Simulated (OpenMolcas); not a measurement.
# Nb³⁺ among point charges: CASSCF and CASPT2 levels and susceptibility, part 2 of 2

How does a field of 6 point charges split the states of Nb³⁺, and what χT follows?

OpenMolcas 26.06; ANO-RCC-VTZP, DKH2, active space 2 electrons in 5 orbitals (4d), orbitals: per spin and parity. Surroundings: 6 point charges of -1 e arranged as a trigonal prism (D3h), 2.16 Å from the ion, with a polar angle of 58.4° against the regular 49.1°. The steps go on from the part before.

### 6 CASPT2: IPEA 0.25, imaginary shift 0.1 (closed shells correlated: 4s 4p)

The input, a.inp:

```
>>> COPY JOB001 $Project.JobIph
&CASPT2
Multistate=10 1 2 3 4 5 6 7 8 9 10
NoMult
Frozen=14
IPEA=0.25
Imaginary=0.1
MaxIter=60
WThr=0.0 0.3 0.05
PrWF=0.5
NoMix
>>> COPY JOB002 $Project.JobIph
&CASPT2
Multistate=15 1 2 3 4 5 6 7 8 9 10 11 12 13 14 15
NoMult
Frozen=14
IPEA=0.25
Imaginary=0.1
MaxIter=60
WThr=0.0 0.3 0.05
PrWF=0.5
NoMix
```

The program printed:

```text
Orbital specifications:
      -----------------------

      Symmetry species                           1
                                                 a
      Frozen orbitals                           14
      Inactive orbitals                          4
      Active orbitals                            5
      Secondary orbitals                        45
      Deleted orbitals                           0
      Number of basis functions                 68
Type of calculation                        SS-CASPT2
      Fock operator                              state-specific
      IPEA shift                                 0.25
      Real shift                                 0.00
      Imaginary shift                            0.10
      The input orbitals will be transformed to quasi-canonical
Reference energy:       -3819.6358252007
      E2 (Non-variational):      -0.2515553422
      Shift correction:          -0.0001241213
      E2 (Variational):          -0.2516794635
      Total energy:           -3819.8875046641
      Residual norm:              0.0000001341
      Reference weight:           0.95118
      Contributions to the CASPT2 correlation energy
      Active & Virtual Only:         -0.0048429858
      One Inactive Excited:          -0.0880203318
      Two Inactive Excited:          -0.1586920246
Reference energy:       -3819.6358251972
      E2 (Non-variational):      -0.2508669638
      Shift correction:          -0.0001212627
      E2 (Variational):          -0.2509882265
      Total energy:           -3819.8868134238
      Residual norm:              0.0000001067
      Reference weight:           0.95156
      Contributions to the CASPT2 correlation energy
      Active & Virtual Only:         -0.0047018035
      One Inactive Excited:          -0.0874859994
      Two Inactive Excited:          -0.1586791610
::    CASPT2 Root  1     Total energy:  -3819.88750466
::    CASPT2 Root  2     Total energy:  -3819.88681342
::    CASPT2 Root  3     Total energy:  -3819.87978049
::    CASPT2 Root  4     Total energy:  -3819.87977888
::    CASPT2 Root  5     Total energy:  -3819.86814136
::    CASPT2 Root  6     Total energy:  -3819.86889187
::    CASPT2 Root  7     Total energy:  -3819.86850212
::    CASPT2 Root  8     Total energy:  -3819.83733610
::    CASPT2 Root  9     Total energy:  -3819.83733402
::    CASPT2 Root 10     Total energy:  -3819.82531184
Orbital specifications:
      -----------------------

      Symmetry species                           1
                                                 a
      Frozen orbitals                           14
      Inactive orbitals                          4
      Active orbitals                            5
      Secondary orbitals                        45
      Deleted orbitals                           0
      Number of basis functions                 68
Type of calculation                        SS-CASPT2
      Fock operator                              state-specific
      IPEA shift                                 0.25
      Real shift                                 0.00
      Imaginary shift                            0.10
      The input orbitals will be transformed to quasi-canonical
Reference energy:       -3819.5926423433
      E2 (Non-variational):      -0.2600519761
      Shift correction:          -0.0002144462
      E2 (Variational):          -0.2602664223
      Total energy:           -3819.8529087656
      Residual norm:              0.0000001346
      Reference weight:           0.94621
      Contributions to the CASPT2 correlation energy
      Active & Virtual Only:         -0.0138051472
      One Inactive Excited:          -0.0846166645
      Two Inactive Excited:          -0.1616301644
Reference energy:       -3819.5891470045
      E2 (Non-variational):      -0.2640927060
      Shift correction:          -0.0004224577
      E2 (Variational):          -0.2645151637
      Total energy:           -3819.8536621683
      Residual norm:              0.0000002107
      Reference weight:           0.94084
      Contributions to the CASPT2 correlation energy
      Active & Virtual Only:         -0.0149806669
      One Inactive Excited:          -0.0862270887
      Two Inactive Excited:          -0.1628849505
::    CASPT2 Root  1     Total energy:  -3819.85290877
::    CASPT2 Root  2     Total energy:  -3819.85366217
::    CASPT2 Root  3     Total energy:  -3819.85321342
::    CASPT2 Root  4     Total energy:  -3819.84226183
::    CASPT2 Root  5     Total energy:  -3819.84226178
::    CASPT2 Root  6     Total energy:  -3819.82730104
::    CASPT2 Root  7     Total energy:  -3819.82730282
::    CASPT2 Root  8     Total energy:  -3819.82492541
::    CASPT2 Root  9     Total energy:  -3819.81584622
::    CASPT2 Root 10     Total energy:  -3819.81566862
::    CASPT2 Root 11     Total energy:  -3819.81271438
::    CASPT2 Root 12     Total energy:  -3819.81170583
::    CASPT2 Root 13     Total energy:  -3819.80904093
::    CASPT2 Root 14     Total energy:  -3819.80903704
::    CASPT2 Root 15     Total energy:  -3819.74038970
```

Time for this run: 8.3 s (1 thread, shared host).

SS-CASPT2: lowest energy less the reference's lowest, -0.2513 hartree; reference weights 0.928 to 0.952.

States without spin-orbit coupling:

```csv
state,degeneracy,E (cm-1),free-ion L (%)
3E,2,0,F (100)
3E,2,1620,F (96)
3A1,1,4009,F (100)
3A2,1,4095,F (100)
3A2,1,4174,F (100)
1E,2,7401,D (89)
1A1,1,7517,D (63)
1E,2,9854,D (74)
3E,2,10935,P (96)
1E,2,13137,G (74)
3A2,1,13574,P (100)
1A1,1,13659,G (63)
1E,2,15671,G (89)
1A1,1,16339,G (100)
1A2,1,16560,G (100)
1E,2,17145,G (100)
1A1,1,32212,S (98)
```

With spin-orbit coupling:

```tsv
E (cm-1)	Degeneracy	Label	2S+1	g
0	2	E	3	0.00 0.00 0.13
520	2	E	3	0.00 0.00 4.06
1400	1	A2	3	
1400	1	A1	3	
1690	1	A1	3	
2190	1	A2	3	
2470	2	E	3	0.00 0.00 1.95
2990	2	E	3	0.00 0.00 5.76
3980	2	E	3	0.00 0.00 2.08
4960	1	A2	3	
5050	1	A1	3	
5210	2	E	3	0.00 0.00 3.83
5350	1	A1	3	
5840	2	E	3	0.00 0.00 9.93
8260	2	E	1	0.00 0.00 3.98
8460	1	A1	1	
10520	2	E	1	0.00 0.00 2.00
11390	1	A1	3	
11510	1	A2	3	
11920	2	E	3	0.00 0.00 2.03
12290	2	E	3	0.00 0.00 5.88
13910	2	E	1	0.00 0.00 2.49
14060	1	A1	3	
14810	2	E	3	0.00 0.00 3.40
```

Powder χT (cm³ K/mol): 0.00 at 2 K, 0.00 at 5 K, 0.01 at 10 K, 0.02 at 20 K, 0.04 at 50 K, 0.08 at 100 K, 0.12 at 150 K, 0.17 at 200 K, 0.22 at 250 K, 0.26 at 300 K.

### 7 The methods side by side

A. CASSCF
B. SS-CASPT2, IPEA 0.25, imaginary shift 0.1 (closed shells correlated: 4s 4p)

```csv
method,ground state,first state of that spin (cm-1),first gap with spin-orbit (cm-1),χT at 300 K
A,3E,3E 2152,533.5,0.27
B,3E,3E 1620,515.9,0.26
```

### 8 Summary of results

This closing draws on all 2 parts.

```
                                            quantity                                                                        value
                                              method  SS-CASPT2, IPEA 0.25, imaginary shift 0.1 (closed shells correlated: 4s 4p)
                              spin-free ground state                                               3E, 2-fold in its orbital part
first state of the same spin within the active space                                                              3E at 1620 cm⁻¹
                                        lowest level                                               2-fold E, g = 0.00, 0.00, 0.13
                                          next level                                                                   515.9 cm⁻¹
                                         χT at 300 K                                                               0.26 cm³ K/mol
                           effective moment at 300 K                                                                      1.46 μB
```

Cost by method:

```csv
method,time of its own steps,time with the reference
A. CASSCF,10 s,10 s
"B. SS-CASPT2, IPEA 0.25, imaginary shift 0.1, +4s 4p",8.3 s,18 s
```

Times are of one thread on a shared host.

**Reading.** The spin-free ground state (3E) comes to 100 % from free-ion F terms and keeps the highest spin of the shell. χT at 300 K is 0.26, against 1.00 cm³ K/mol for the spin alone, so spin-orbit coupling lowers it. CASPT2 does not keep the components of a term degenerate, and the means are used. The field of point charges can differ much from that of real complexes. This is an electrostatic model: the charges have no orbitals.

Of two timed runs behind this, the shorter took 8.3 s of wall time and the longer 10 s, on one thread (processor not recorded).
